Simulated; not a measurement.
# A two-dimensional sheet of Sc₂C: a line through an energy map, part 2 of 2

Aim: follow the energy of a two-dimensional sheet of Sc₂C (3 atoms in the cell) along one coordinate, lattice constant a of the sheet (both vectors scaled alike), with the other held at thickness: height of Sc3 above Sc1, all heights scaled alike = 2.522 Å.

DFT PBE+D3(BJ), scalar-relativistic, plane waves, PAW. Earlier steps stand in the parts before.

## Step 6: Changing settings: ecutwfc 200 eV, hubbard.sites [{species: Sc, l: d, u_eff: 1.0}], hubbard.double_counting fll, dr2_threshold 1.0e-06

Input file input.yaml:

```yaml
crystal:
  lattice:
    - [3.24, 0.0, 0.0]
    - [-1.62, 2.8059223082, 0.0]
    - [0.0, 0.0, 30.9232404882]
  atoms:
    - { symbol: Sc, position: [0.3333333333, 0.6666666667, 0.4592216087] }
    - { symbol: C, position: [0.0, 0.0, 0.5] }
    - { symbol: Sc, position: [0.6666666667, 0.3333333333, 0.5407783913] }
  periodic: [true, true, false]
basis:
  ecutwfc: "200 eV"
kpoints:
  mp_grid: { grid: [15, 15, 1] }
hamiltonian:
  xc: pbe
  dispersion: d3bj
  hubbard: { sites: [{ species: Sc, l: d, u_eff: 1.0 }], double_counting: fll }
scf:
  occupations: { method: gaussian, width: 0.1 }
  convergence: { dr2_threshold: 1.0e-06 }
output:
  forces: true
  eigenvalues: true
  stress: true
```

Launch:

```console
$ dft run input.yaml --threads 1 --pin off --max-ram 3072MiB --backend cpu --events-out ev --progress --plain --runs-dir out
```

The log of the run, cut to the lines that bear on the results:

```text
Warning: basis.ecutwfc = 200 eV is below the records' recommended 420 eV, and the density's cutoff is lower with it unless basis.ecutrho_ratio is high enough to keep the records' density cutoff: compare with a run at a higher cutoff
Warning: scf.convergence.dr2_threshold = 1e-6 eV is looser than this run's default, which is 1e-7 eV or tighter. The error in the forces grows as the threshold's square root, so leave the key out unless less accurate forces are enough
Warning: output.stress: scf.convergence.dr2_threshold = 1e-6 eV is looser than the 3e-10 eV advised for a printed stress (1e-10 eV for each atom of the cell: 3). What an SCF threshold leaves in a stress goes as its square root, and in the free energy as the threshold itself, and one [...]
Warning: RAYON_NUM_THREADS=1 ignored (pool sized by the plan → 1); use --threads N
Sc: projections on atomic orbitals take those of the free atom [Ne] 3s2 3p6 3d1 4s2, of charge +0.00 (hamiltonian.pseudopotentials.projection_atoms); the dataset's partial waves leave at most 3.7e-7 of an orbital's norm unspanned inside its sphere
[...]
Symmetry: 12 space group operations
Space group: P-3m1 (ITA 164), of the structure as read, at distance tolerance 6.6e-5 Å
k-points: 27 of 225
[...]
SCF iter   1: F=—  HF=-4522.297649 eV  |F-HF|=—  |Δ(HF+E_count)|=         —  Δρ=5.60e-2  dr2=2.91e1  ethr=3.10e-3  ⟨swp⟩=9.3  Hψ=3299  notcnv=0
[...]
SCF iter  10: F=-4515.794378 eV  HF=-4515.794377 eV  |F-HF|=1.32e-6  |Δ(HF+E_count)|=   1.59e-6  Δρ=8.43e-6  dr2=2.75e-7  ethr=3.85e-9  ⟨swp⟩=11.9  Hψ=3266  notcnv=0
[...]
SCF converged after 10 iterations
Free energy (F): -4515.794378 eV
[...]
E sigma→0 (E₀):  -4515.787124 eV
Entropy (-TS):   -0.014509 eV (-4.836 meV/atom)
Fermi energy:    -4.191305 eV
[...]
--- Forces (eV/Å), atoms counted from 1 ---
  atom   1  Sc     0.00000000     0.00000000     0.67943153
  atom   2  C      0.00000000     0.00000000     0.00000000
  atom   3  Sc    -0.00000000    -0.00000000    -0.67943153
[...]
--- 2D stress c σ (N/m, compression-positive) ---
       -0.975438       0.000000       0.000000
        0.000000      -0.975438       0.000000
        0.000000       0.000000       0.000000
  P = ½ c Tr σ = -0.9754 N/m
--- Band table (eV; the first three rows and the last of 27) ---
  k-point 0: bands = ["-54.5459", "-54.4942", "-32.9520", "-32.7057", "-32.6237", "-32.6237", "-32.6224", "-32.6224", "-14.8670", "-8.6945", "-5.5559", "-5.5559", "-5.5478", "-4.5633", "-2.9914", "-2.5118", "-2.5118"]
[...]
  the weakly bound empty levels are not read free of the cell's end (hubbard_term)
Occupation matrices written to <dir>
```

It took 1.9 s on 1 thread of AMD EPYC 9R45 (Zen 5), shared host; peak memory 0.43 GiB.

```csv
run,ending,energy change,gap (eV),force (eV/Å),cycles,time
step 5,converged,0,0.00,0.43,7,4.3 s
variant,converged,+2.51 eV/atom (U changed: no physical gain or loss),0.00,0.68,10,1.9 s
```

Changing the cutoff, Hubbard U and convergence setting moves the energy by +2.51 eV/atom, and the largest force goes from 0.43 to 0.68 eV/Å. The U term adds an energy of its own, so the shift says nothing about which run is better. The log warns that the cutoff is under what these potentials recommend, so the shift holds truncation error.

## Step 7: Grid point (3.284 Å, 2.522 Å)

Input file input.yaml:

```yaml
crystal:
  lattice:
    - [3.284, 0.0, 0.0]
    - [-1.642, 2.844027426, 0.0]
    - [0.0, 0.0, 30.9232404882]
  atoms:
    - { symbol: Sc, position: [0.3333333333, 0.6666666667, 0.4592216087] }
    - { symbol: C, position: [0.0, 0.0, 0.5] }
    - { symbol: Sc, position: [0.6666666667, 0.3333333333, 0.5407783913] }
  periodic: [true, true, false]
basis:
  ecutwfc: 420
kpoints:
  mp_grid: { grid: [15, 15, 1] }
hamiltonian:
  xc: pbe
  dispersion: d3bj
scf:
  occupations: { method: gaussian, width: 0.1 }
output:
  forces: true
  stress: true
  eigenvalues: true
```

Launch:

```console
$ dft run input.yaml --threads 1 --pin off --max-ram 3072MiB --backend cpu --events-out ev --progress --plain --runs-dir out
```

The log of the run, cut to the lines that bear on the results:

```text
Warning: RAYON_NUM_THREADS=1 ignored (pool sized by the plan → 1); use --threads N
[...]
Pseudopotentials: kind: paw
Pseudopotential: Sc, paw, valence charge 11, recommended cutoff 420 eV (normal), Sc.paw
Pseudopotential: C, paw, valence charge 4, recommended cutoff 420 eV (normal), C.paw
Functional definition: PBE
[...]
Crystal: 3 atoms, lattice volume = 288.816 Å³
Basis set: ecut = 420 eV, 5731 PW (Γ), exchange–correlation on 48×48×432 points (8 copies of the dense FFT grid, shifted against one another)
Bands: 17, of which v1, the nominal top of the filled ones, is band 13 counted from 1 (12 counted from 0)
Symmetry: 12 space group operations
Space group: P-3m1 (ITA 164), of the structure as read, at distance tolerance 6.6e-5 Å
k-points: 27 of 225
[...]
SCF iter   1: F=—  HF=-4523.335566 eV  |F-HF|=—  |Δ(HF+E_count)|=         —  Δρ=2.54e-3  dr2=4.14e-2  ethr=1.77e-3  ⟨swp⟩=8.7  Hψ=2968  notcnv=0
[...]
SCF iter   8: F=-4523.332176 eV  HF=-4523.332176 eV  |F-HF|=4.35e-9  |Δ(HF+E_count)|=   7.89e-8  Δρ=1.77e-6  dr2=1.78e-8  ethr=3.85e-10  ⟨swp⟩=9.8  Hψ=2402  notcnv=0
[...]
SCF converged after 8 iterations
Free energy (F): -4523.332176 eV
[...]
E sigma→0 (E₀):  -4523.324321 eV
Entropy (-TS):   -0.015710 eV (-5.237 meV/atom)
Fermi energy:    -4.116005 eV
[...]
--- Forces (eV/Å), atoms counted from 1 ---
  atom   1  Sc     0.00000000     0.00000000     0.61535928
  atom   2  C      0.00000000     0.00000000     0.00000000
  atom   3  Sc    -0.00000000    -0.00000000    -0.61535928
[...]
--- 2D stress c σ (N/m, compression-positive) ---
       -1.092957       0.000000       0.000000
        0.000000      -1.092957       0.000000
        0.000000       0.000000       0.000000
  P = ½ c Tr σ = -1.0930 N/m
--- Band table (eV; the first three rows and the last of 27) ---
  k-point 0: bands = ["-53.4045", "-53.3562", "-32.2656", "-31.9615", "-31.8751", "-31.8751", "-31.8400", "-31.8400", "-14.3090", "-8.4520", "-5.5267", "-5.5267", "-5.2804", "-4.4438", "-2.9621", "-2.4567", "-2.4567"]
[...]
```

Wall time 3.4 s (1 thread of AMD EPYC 9R45 (Zen 5), shared host); peak memory 0.57 GiB.

This gives work function 4.12 eV.

## Step 8: Grid point (3.328 Å, 2.522 Å)

Changes to input.yaml since step 7:

```diff
@@ -2,4 +2,4 @@
   lattice:
-    - [3.284, 0.0, 0.0]
-    - [-1.642, 2.844027426, 0.0]
+    - [3.328, 0.0, 0.0]
+    - [-1.664, 2.8821325438, 0.0]
     - [0.0, 0.0, 30.9232404882]
```

Launch:

```console
$ dft run input.yaml --threads 1 --pin off --max-ram 3072MiB --backend cpu --events-out ev --progress --plain --runs-dir out
```

The log of the run, cut to the lines that bear on the results:

```text
Warning: RAYON_NUM_THREADS=1 ignored (pool sized by the plan → 1); use --threads N
[...]
Pseudopotentials: kind: paw
Pseudopotential: Sc, paw, valence charge 11, recommended cutoff 420 eV (normal), Sc.paw
Pseudopotential: C, paw, valence charge 4, recommended cutoff 420 eV (normal), C.paw
Functional definition: PBE
[...]
Crystal: 3 atoms, lattice volume = 296.608 Å³
Basis set: ecut = 420 eV, 5875 PW (Γ), exchange–correlation on 48×48×432 points (8 copies of the dense FFT grid, shifted against one another)
Bands: 17, of which v1, the nominal top of the filled ones, is band 13 counted from 1 (12 counted from 0)
Symmetry: 12 space group operations
Space group: P-3m1 (ITA 164), of the structure as read, at distance tolerance 6.7e-5 Å
k-points: 27 of 225
[...]
SCF iter   1: F=—  HF=-4523.306016 eV  |F-HF|=—  |Δ(HF+E_count)|=         —  Δρ=2.70e-3  dr2=5.31e-2  ethr=1.77e-3  ⟨swp⟩=8.7  Hψ=2960  notcnv=0
[...]
SCF iter   8: F=-4523.300617 eV  HF=-4523.300617 eV  |F-HF|=6.20e-9  |Δ(HF+E_count)|=   7.28e-8  Δρ=1.28e-6  dr2=1.32e-8  ethr=3.85e-10  ⟨swp⟩=9.3  Hψ=2349  notcnv=0
[...]
SCF converged after 8 iterations
Free energy (F): -4523.300617 eV
[...]
E sigma→0 (E₀):  -4523.292334 eV
Entropy (-TS):   -0.016566 eV (-5.522 meV/atom)
Fermi energy:    -4.084974 eV
[...]
--- Forces (eV/Å), atoms counted from 1 ---
  atom   1  Sc    -0.00000000     0.00000000     0.78898666
  atom   2  C     -0.00000000    -0.00000000     0.00000000
  atom   3  Sc     0.00000000    -0.00000000    -0.78898666
[...]
--- 2D stress c σ (N/m, compression-positive) ---
       -2.882828       0.000000       0.000000
        0.000000      -2.882828       0.000000
        0.000000       0.000000       0.000000
  P = ½ c Tr σ = -2.8828 N/m
--- Band table (eV; the first three rows and the last of 27) ---
  k-point 0: bands = ["-53.4820", "-53.4371", "-32.3281", "-32.0466", "-31.9621", "-31.9621", "-31.9273", "-31.9273", "-14.2352", "-8.3537", "-5.5286", "-5.5286", "-5.2362", "-4.3971", "-2.9121", "-2.4991", "-2.4991"]
[...]
```

It took 3.3 s on 1 thread of AMD EPYC 9R45 (Zen 5), shared host; peak memory 0.57 GiB.

From the log: work function 4.08 eV.

## Step 9: The run at (3.372 Å, 2.522 Å)

Changes to input.yaml since step 8:

```diff
@@ -2,4 +2,4 @@
   lattice:
-    - [3.328, 0.0, 0.0]
-    - [-1.664, 2.8821325438, 0.0]
+    - [3.372, 0.0, 0.0]
+    - [-1.686, 2.9202376615, 0.0]
     - [0.0, 0.0, 30.9232404882]
```

Launch:

```console
$ dft run input.yaml --threads 1 --pin off --max-ram 3072MiB --backend cpu --events-out ev --progress --plain --runs-dir out
```

The log of the run, cut to the lines that bear on the results:

```text
[...]
SCF converged after 8 iterations
Free energy (F): -4523.241702 eV
[...]
E sigma→0 (E₀):  -4523.232945 eV
Entropy (-TS):   -0.017513 eV (-5.838 meV/atom)
Fermi energy:    -4.052442 eV
[...]
--- Forces (eV/Å), atoms counted from 1 ---
  atom   1  Sc     0.00000000    -0.00000000     0.95287954
  atom   2  C     -0.00000000     0.00000000     0.00000000
  atom   3  Sc     0.00000000     0.00000000    -0.95287954
[...]
--- 2D stress c σ (N/m, compression-positive) ---
       -4.477085      -0.000000       0.000000
        0.000000      -4.477085       0.000000
        0.000000       0.000000       0.000000
  P = ½ c Tr σ = -4.4771 N/m
--- Band table (eV; the first three rows and the last of 27) ---
  k-point 0: bands = ["-53.5560", "-53.5143", "-32.3886", "-32.1279", "-32.0437", "-32.0437", "-32.0092", "-32.0092", "-14.1574", "-8.2521", "-5.5252", "-5.5252", "-5.1907", "-4.3500", "-2.8651", "-2.5393", "-2.5393"]
[...]
```

Run time: 3.2 s. Hardware: 1 thread of AMD EPYC 9R45 (Zen 5), shared host; peak memory 0.56 GiB.

From the log: work function 4.05 eV.

## Step 10: The run at (3.416 Å, 2.522 Å)

Changes to input.yaml since step 9:

```diff
@@ -2,4 +2,4 @@
   lattice:
-    - [3.372, 0.0, 0.0]
-    - [-1.686, 2.9202376615, 0.0]
+    - [3.416, 0.0, 0.0]
+    - [-1.708, 2.9583427793, 0.0]
     - [0.0, 0.0, 30.9232404882]
```

Launch:

```console
$ dft run input.yaml --threads 1 --pin off --max-ram 3072MiB --backend cpu --events-out ev --progress --plain --runs-dir out
```

The log of the run, cut to the lines that bear on the results:

```text
[...]
SCF converged after 8 iterations
Free energy (F): -4523.157752 eV
[...]
E sigma→0 (E₀):  -4523.148468 eV
Entropy (-TS):   -0.018570 eV (-6.190 meV/atom)
Fermi energy:    -4.018620 eV
[...]
--- Forces (eV/Å), atoms counted from 1 ---
  atom   1  Sc     0.00000000     0.00000000     1.10780448
  atom   2  C      0.00000000     0.00000000     0.00000000
  atom   3  Sc    -0.00000000    -0.00000000    -1.10780448
[...]
--- 2D stress c σ (N/m, compression-positive) ---
       -5.890040       0.000000       0.000000
        0.000000      -5.890040       0.000000
        0.000000       0.000000       0.000000
  P = ½ c Tr σ = -5.8900 N/m
--- Band table (eV; the first three rows and the last of 27) ---
  k-point 0: bands = ["-53.6263", "-53.5875", "-32.4466", "-32.2051", "-32.1196", "-32.1196", "-32.0856", "-32.0856", "-14.0760", "-8.1478", "-5.5166", "-5.5166", "-5.1442", "-4.3026", "-2.8206", "-2.5772", "-2.5772"]
[...]
```

Run time: 3.3 s. Hardware: 1 thread of AMD EPYC 9R45 (Zen 5), shared host; peak memory 0.57 GiB.

From the log: work function 4.02 eV.

## Step 11: Results

What follows sums up all 2 parts.

| lattice constant a of the sheet (both vectors scaled alike) (Å) | step | energy (meV/atom) | slope (meV/atom per Å) | work function of the top face (eV) |
| --- | --- | --- | --- | --- |
| 3.153 | 3 | 31 | −630 | 4.197 |
| 3.197 | 4 | 10 | −355 | 4.172 |
| 3.240 | 5 | 0 | −106 | 4.145 |
| 3.284 | 7 | 0.6 | 129 | 4.116 |
| 3.328 | 8 | 11 | 346 | 4.085 |
| 3.372 | 9 | 31 | 544 | 4.052 |
| 3.416 | 10 | 59 | 725 | 4.019 |

Energies count from the lowest point of the line. Slopes come from the forces (and the stress, where the cell changes), not from differences of energies.

```csv
run,outcome
"step 6, run with ecutwfc 200 eV, hubbard.sites [{species: Sc, l: d, u_eff: 1.0}], hubbard.double_counting fll, dr2_threshold 1.0e-06 (against step 5)",+2.51 eV/atom; the largest force goes from 0.43 to 0.68 eV/Å
```

**Reading.** The lowest point of the line is at 3.240 Å. A fit to energies and slopes at the lowest point and its two neighbours puts the minimum at 3.2594 Å, with a curvature of about 5400 meV/atom per Å². The highest point computed, at 3.416 Å, lies 59 meV/atom above the lowest. This is one cut through a surface in two coordinates; the map's lowest point lies off it.
